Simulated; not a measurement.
# F2Ga2H4O2: single points with varied inputs

How do the results and run time of F2Ga2H4O2 respond when the settings are drawn wide?

Method: the settings change from run to run; program: unnamed code, Gaussian basis.

### 1 The molecule

An earlier PBE0-D4 in a triple-zeta def2 set relaxation fixed the geometry.

10 atoms, charge 0, spin multiplicity 1.

Atoms are counted from 1 here; the program's logs count them from 0.

Bond lengths: F1–Ga2 1.762 Å, Ga2–O3 1.944 Å, Ga2–O6 1.944 Å, Ga2–H7 1.541 Å, O3–Ga4 1.944 Å, O3–H8 0.963 Å, Ga4–F5 1.762 Å, Ga4–O6 1.944 Å, Ga4–H9 1.541 Å, O6–H10 0.963 Å. Angles: F1–Ga2–O3 104.7°, F1–Ga2–O6 104.7°, F1–Ga2–H7 123.8°, O3–Ga2–O6 83.2°, O3–Ga2–H7 116.3°, O6–Ga2–H7 116.3°, Ga2–O3–Ga4 96.8°, Ga2–O3–H8 113.2°, Ga4–O3–H8 113.2°, O3–Ga4–F5 104.7°, O3–Ga4–O6 83.2°, O3–Ga4–H9 116.3°, F5–Ga4–O6 104.7°, F5–Ga4–H9 123.8°, O6–Ga4–H9 116.3°, Ga2–O6–Ga4 96.8°, Ga2–O6–H10 113.2°, Ga4–O6–H10 113.2°.

Coordinates:

```csv
atom,x (Å),y (Å),z (Å)
F1,0.3536,-0.9123,-2.2916
Ga2,1.1291,-0.5840,-0.7434
O3,-0.1626,-1.1630,0.5894
Ga4,-0.7974,0.6085,1.0782
F5,-2.3559,0.7651,0.2703
O6,0.5048,1.1883,-0.2441
H7,2.6077,-0.8968,-0.4409
H8,-0.8539,-1.7272,0.2277
H9,-0.5363,1.0494,2.5318
H10,0.1108,1.6720,-0.9774
```

### 2 B2PLYP/aug-pcseg-2

in.yaml reads:

```yaml
crystal:
  periodic: [false, false, false]
  atoms:
    - {symbol: F, position_ang: [0.353584, -0.912295, -2.291575]}
    - {symbol: Ga, position_ang: [1.129116, -0.584023, -0.743419]}
    - {symbol: O, position_ang: [-0.162614, -1.162974, 0.589399]}
    - {symbol: Ga, position_ang: [-0.797417, 0.608530, 1.078179]}
    - {symbol: F, position_ang: [-2.355893, 0.765063, 0.270312]}
    - {symbol: O, position_ang: [0.504847, 1.188326, -0.244053]}
    - {symbol: H, position_ang: [2.607736, -0.896796, -0.440926]}
    - {symbol: H, position_ang: [-0.853886, -1.727198, 0.227669]}
    - {symbol: H, position_ang: [-0.536253, 1.049406, 2.531817]}
    - {symbol: H, position_ang: [0.110780, 1.671950, -0.977414]}
basis:
  gaussian: {orbitals: aug-pcseg-2}
hamiltonian: {xc: {name: B2PLYP}}
output: {forces: true}
```

Launch:

```sh
dft run in.yaml --threads 4 --pin off --events-out ev --progress --plain --max-ram 11315MiB
```

Log (excerpt; [...] marks lines left out):

```text
Functional definition: B2PLYP
  name "B2PLYP"
  cite "Grimme, J. Chem. Phys. 124, 034108 (2006) doi:10.1063/1.2148954"
  cite "Becke, Phys. Rev. A 38, 3098 (1988) doi:10.1103/PhysRevA.38.3098"
  cite "Lee, Yang & Parr, Phys. Rev. B 37, 785 (1988) doi:10.1103/PhysRevB.37.785"
[...]
2494 factors; integrals over basis functions are off by at most 9.6e-4 eV
[...]
mean field -114322.64468379 eV, -4201.2797014574 hartree, gradient 3.0e-6 eV, S^2 0.000000; 0 other end points of the search recorded, 0 dependent functions left out
22 core orbitals not correlated: weight in the atoms' cores, before any rotation towards them, 1.000 or more for the frozen orbitals, at most 0.000 for the correlated occupied ones
reference -114322.64490164 eV, -4201.2797094633 hartree; 28, 28 occupied and 344, 344 virtual orbitals, 2494 factors
second order -43.98535639 eV of doubles, -0.00000000 eV of singles
[...]
Total energy: -114334.52094786 eV, -4201.7161461122 hartree
Atom 0 at     0.353584    -0.912295    -2.291575 Å, force    -0.043136    -0.025065    -0.104768 eV/Å
Atom 1 at     1.129116    -0.584023    -0.743419 Å, force     0.243652    -0.053751     0.042033 eV/Å
Atom 2 at    -0.162614    -1.162974     0.589399 Å, force    -0.037980    -0.019559    -0.027357 eV/Å
Atom 3 at    -0.797417     0.608530     1.078179 Å, force     0.035404     0.075353     0.238915 eV/Å
Atom 4 at    -2.355893     0.765063     0.270312 Å, force    -0.105897     0.013701    -0.045415 eV/Å
Atom 5 at     0.504847     1.188326    -0.244053 Å, force    -0.027463     0.012775    -0.037385 eV/Å
Atom 6 at     2.607736    -0.896796    -0.440926 Å, force    -0.091856     0.020181    -0.017002 eV/Å
Atom 7 at    -0.853886    -1.727198     0.227669 Å, force     0.010805    -0.034795     0.034208 eV/Å
Atom 8 at    -0.536253     1.049406     2.531817 Å, force    -0.014343    -0.027841    -0.090270 eV/Å
Atom 9 at     0.110780     1.671950    -0.977414 Å, force     0.030814     0.039001     0.007042 eV/Å
Dipole moment:     0.311397     0.022579     0.314555 e Å
```

Wall time 48 s (4 threads of Intel Xeon 6975P-C, shared host); peak memory 2.6 GiB.

Largest force 0.253 eV/Å, dipole 2.13 D.

### 3 LC-wPBE/cc-pVTZ-DK

Set apart from the defaults: charge -1, multiplicity 2, restricted open-shell orbitals, atoms shaken by 0.03 Å, the search for lower states set to light.

in.yaml reads:

```yaml
crystal:
  periodic: [false, false, false]
  atoms:
    - {symbol: F, position_ang: [0.370334, -0.926843, -2.284705]}
    - {symbol: Ga, position_ang: [1.141236, -0.533841, -0.705219]}
    - {symbol: O, position_ang: [-0.171125, -1.225922, 0.579097]}
    - {symbol: Ga, position_ang: [-0.789686, 0.616343, 1.124958]}
    - {symbol: F, position_ang: [-2.345598, 0.753650, 0.221950]}
    - {symbol: O, position_ang: [0.527648, 1.191431, -0.256624]}
    - {symbol: H, position_ang: [2.625728, -0.915607, -0.450944]}
    - {symbol: H, position_ang: [-0.842091, -1.772424, 0.187402]}
    - {symbol: H, position_ang: [-0.490304, 1.009390, 2.515418]}
    - {symbol: H, position_ang: [0.100003, 1.698752, -1.007485]}
basis:
  gaussian: {orbitals: cc-pVTZ-DK}
total_charge: -1
magnetization: {spin_polarized: false, initial_magnetization: 1}
hamiltonian: {xc: {name: LC-wPBE}}
scf: {lower_state_search: light}
output: {forces: true}
```

Same command.

Log (excerpt; [...] marks lines left out):

```text
Functional definition: LC-wPBE
  name "LC-wPBE"
  cite "Vydrov & Scuseria, J. Chem. Phys. 125, 234109 (2006) doi:10.1063/1.2409292"
  cite "Heyd & Scuseria, J. Chem. Phys. 120, 7274 (2004) doi:10.1063/1.1668634"
  cite "Ernzerhof & Perdew, J. Chem. Phys. 109, 3313 (1998) doi:10.1063/1.476928"
  cite "Perdew, Burke & Ernzerhof, Phys. Rev. Lett. 77, 3865 (1996) doi:10.1103/PhysRevLett.77.3865"
  parent pbe
[...]
1606 factors; their error is unknown
462 factors; integrals over basis functions are off by at most 1.5e-5 eV
[...]
mean field -115382.93609487 eV, -4240.2446921234 hartree, gradient 2.8e-5 eV, S^2 0.750000; 6 other end points of the search recorded, 0 dependent functions left out
[...]
reference -115382.93609488 eV, -4240.2446921238 hartree; 51, 50 occupied and 211, 212 virtual orbitals, 1606 factors
Total energy: -115382.93609488 eV, -4240.2446921238 hartree
Relativity: scalar
Atom 0 at     0.370334    -0.926843    -2.284705 Å, force     0.215825    -0.479496     0.178191 eV/Å
Atom 1 at     1.141236    -0.533841    -0.705219 Å, force    -0.075889     0.610511    -0.700930 eV/Å
Atom 2 at    -0.171125    -1.225922     0.579097 Å, force     0.519592     0.519778     0.547623 eV/Å
Atom 3 at    -0.789686     0.616343     1.124958 Å, force    -0.028752     1.096105    -2.380441 eV/Å
Atom 4 at    -2.345598     0.753650     0.221950 Å, force    -0.173567    -0.613480     0.648858 eV/Å
Atom 5 at     0.527648     1.191431    -0.256624 Å, force     0.258233    -0.159532     0.238988 eV/Å
Atom 6 at     2.625728    -0.915607    -0.450944 Å, force    -0.169944    -0.425143     0.027294 eV/Å
Atom 7 at    -0.842091    -1.772424     0.187402 Å, force    -0.402763    -0.135406    -0.314008 eV/Å
Atom 8 at    -0.490304     1.009390     2.515418 Å, force    -0.169786    -0.391081     1.519259 eV/Å
Atom 9 at     0.100003     1.698752    -1.007485 Å, force     0.027051    -0.022256     0.235166 eV/Å
Dipole moment:     0.127982    -0.784774     0.453187 e Å
```

Run time: 23 s. Hardware: 4 threads of Intel Xeon 6975P-C, shared host; peak memory 1.4 GiB.

Largest force 2.621 eV/Å.

### 4 HSE06/aug-cc-pVDZ

Options: D3(BJ) dispersion.

in.yaml reads:

```yaml
crystal:
  periodic: [false, false, false]
  atoms:
    - {symbol: F, position_ang: [0.353584, -0.912295, -2.291575]}
    - {symbol: Ga, position_ang: [1.129116, -0.584023, -0.743419]}
    - {symbol: O, position_ang: [-0.162614, -1.162974, 0.589399]}
    - {symbol: Ga, position_ang: [-0.797417, 0.608530, 1.078179]}
    - {symbol: F, position_ang: [-2.355893, 0.765063, 0.270312]}
    - {symbol: O, position_ang: [0.504847, 1.188326, -0.244053]}
    - {symbol: H, position_ang: [2.607736, -0.896796, -0.440926]}
    - {symbol: H, position_ang: [-0.853886, -1.727198, 0.227669]}
    - {symbol: H, position_ang: [-0.536253, 1.049406, 2.531817]}
    - {symbol: H, position_ang: [0.110780, 1.671950, -0.977414]}
basis:
  gaussian: {orbitals: aug-cc-pVDZ}
hamiltonian: {xc: {name: HSE06}, dispersion: d3bj}
output: {forces: true}
```

The command is unchanged.

Log (excerpt; [...] marks lines left out):

```text
Functional definition: HSE06
  name "HSE06"
  cite "Heyd, Scuseria & Ernzerhof, J. Chem. Phys. 118, 8207 (2003) doi:10.1063/1.1564060"
  cite "Krukau, Vydrov, Izmaylov & Scuseria, J. Chem. Phys. 125, 224106 (2006) doi:10.1063/1.2404663"
  cite "Heyd & Scuseria, J. Chem. Phys. 120, 7274 (2004) doi:10.1063/1.1668634"
  cite "Ernzerhof & Perdew, J. Chem. Phys. 109, 3313 (1998) doi:10.1063/1.476928"
  cite "Perdew, Burke & Ernzerhof, Phys. Rev. Lett. 77, 3865 (1996) doi:10.1103/PhysRevLett.77.3865"
  parent pbe
[...]
  # The whole range is PBE's own exchange, as in plane waves. The composition of these papers is wPBEh.
[...]
2008 factors; integrals over basis functions are off by at most 6.7e-4 eV
217 factors; integrals over basis functions are off by at most 9.5e-7 eV
[...]
Atom 0 at     0.353584    -0.912295    -2.291575 Å, force    -0.134070    -0.065220    -0.291038 eV/Å
Atom 1 at     1.129116    -0.584023    -0.743419 Å, force     0.265387    -0.031594     0.121888 eV/Å
Atom 2 at    -0.162614    -1.162974     0.589399 Å, force     0.039969    -0.149727     0.140295 eV/Å
Atom 3 at    -0.797417     0.608530     1.078179 Å, force     0.116408     0.060809     0.262731 eV/Å
Atom 4 at    -2.355893     0.765063     0.270312 Å, force    -0.293477     0.033395    -0.140306 eV/Å
Atom 5 at     0.504847     1.188326    -0.244053 Å, force     0.129316     0.160234     0.031894 eV/Å
Atom 6 at     2.607736    -0.896796    -0.440926 Å, force     0.004339     0.000985     0.005946 eV/Å
Atom 7 at    -0.853886    -1.727198     0.227669 Å, force    -0.078623    -0.047347    -0.052157 eV/Å
Atom 8 at    -0.536253     1.049406     2.531817 Å, force     0.005989    -0.000076     0.004411 eV/Å
Atom 9 at     0.110780     1.671950    -0.977414 Å, force    -0.055238     0.038542    -0.083665 eV/Å
Dipole moment:     0.320896     0.023284     0.324141 e Å
```

Run time: 6 s. Hardware: 4 threads of Intel Xeon 6975P-C, shared host; peak memory 0.91 GiB.

Largest force 0.327 eV/Å, dipole 2.19 D.

### 5 RPBE/ANO-RCC-VTZP

Set apart from the defaults: unrestricted orbitals, atoms shaken by 0.03 Å, a grid of angular degree 23.

in.yaml reads:

```yaml
crystal:
  periodic: [false, false, false]
  atoms:
    - {symbol: F, position_ang: [0.377560, -0.982836, -2.310710]}
    - {symbol: Ga, position_ang: [1.162339, -0.559619, -0.763143]}
    - {symbol: O, position_ang: [-0.139152, -1.181132, 0.577729]}
    - {symbol: Ga, position_ang: [-0.769737, 0.588683, 1.057440]}
    - {symbol: F, position_ang: [-2.348632, 0.786560, 0.266518]}
    - {symbol: O, position_ang: [0.504495, 1.216225, -0.245887]}
    - {symbol: H, position_ang: [2.639568, -0.902924, -0.417238]}
    - {symbol: H, position_ang: [-0.807708, -1.708589, 0.253100]}
    - {symbol: H, position_ang: [-0.550265, 1.073293, 2.562914]}
    - {symbol: H, position_ang: [0.077233, 1.648405, -0.991285]}
basis:
  gaussian: {orbitals: ANO-RCC-VTZP, final_grid: {core_spheres: 8, valence_spheres: 7, degree: 23}}
magnetization: {spin_polarized: true, initial_magnetization: 0}
hamiltonian: {xc: {name: RPBE}}
output: {forces: true}
```

The command is unchanged.

Log (excerpt; [...] marks lines left out):

```text
Functional definition: RPBE
  name "RPBE"
  cite "Hammer, Hansen & Nørskov, Phys. Rev. B 59, 7413 (1999) doi:10.1103/PhysRevB.59.7413"
  cite "Perdew, Burke & Ernzerhof, Phys. Rev. Lett. 77, 3865 (1996) doi:10.1103/PhysRevLett.77.3865"
[...]
1982 factors; their error is unknown
[...]
mean field -115398.65607075 eV, -4240.8223905816 hartree, gradient 4.5e-5 eV, S^2 0.000000; 0 other end points of the search recorded, 0 dependent functions left out
[...]
reference -115398.65616684 eV, -4240.8223941127 hartree; 50, 50 occupied and 212, 212 virtual orbitals, 1982 factors
Total energy: -115398.65616684 eV, -4240.8223941127 hartree
Relativity: scalar
Atom 0 at     0.377560    -0.982836    -2.310710 Å, force    -0.035095     0.059667    -0.171501 eV/Å
Atom 1 at     1.162339    -0.559619    -0.763143 Å, force     0.636572    -0.482390    -0.108259 eV/Å
Atom 2 at    -0.139152    -1.181132     0.577729 Å, force     2.575475     1.675723     1.463257 eV/Å
Atom 3 at    -0.769737     0.588683     1.057440 Å, force    -0.323877     0.565910     1.648325 eV/Å
Atom 4 at    -2.348632     0.786560     0.266518 Å, force    -0.411175     0.012363    -0.225453 eV/Å
Atom 5 at     0.504495     1.216225    -0.245887 Å, force     0.677584     0.134112    -0.081230 eV/Å
Atom 6 at     2.639568    -0.902924    -0.417238 Å, force    -0.228099     0.135856    -0.075725 eV/Å
Atom 7 at    -0.807708    -1.708589     0.253100 Å, force    -2.585917    -2.135632    -1.351900 eV/Å
Atom 8 at    -0.550265     1.073293     2.562914 Å, force    -0.037190    -0.271695    -0.705988 eV/Å
Atom 9 at     0.077233     1.648405    -0.991285 Å, force    -0.268277     0.306086    -0.391525 eV/Å
Dipole moment:     0.381468     0.028251     0.275565 e Å
```

Wall time 6.5 s (4 threads of Intel Xeon 6975P-C, shared host); peak memory 0.72 GiB.

Largest force 3.616 eV/Å, dipole 2.26 D, ⟨S²⟩ 0.000.

(Part 1 of 2 ends here.)
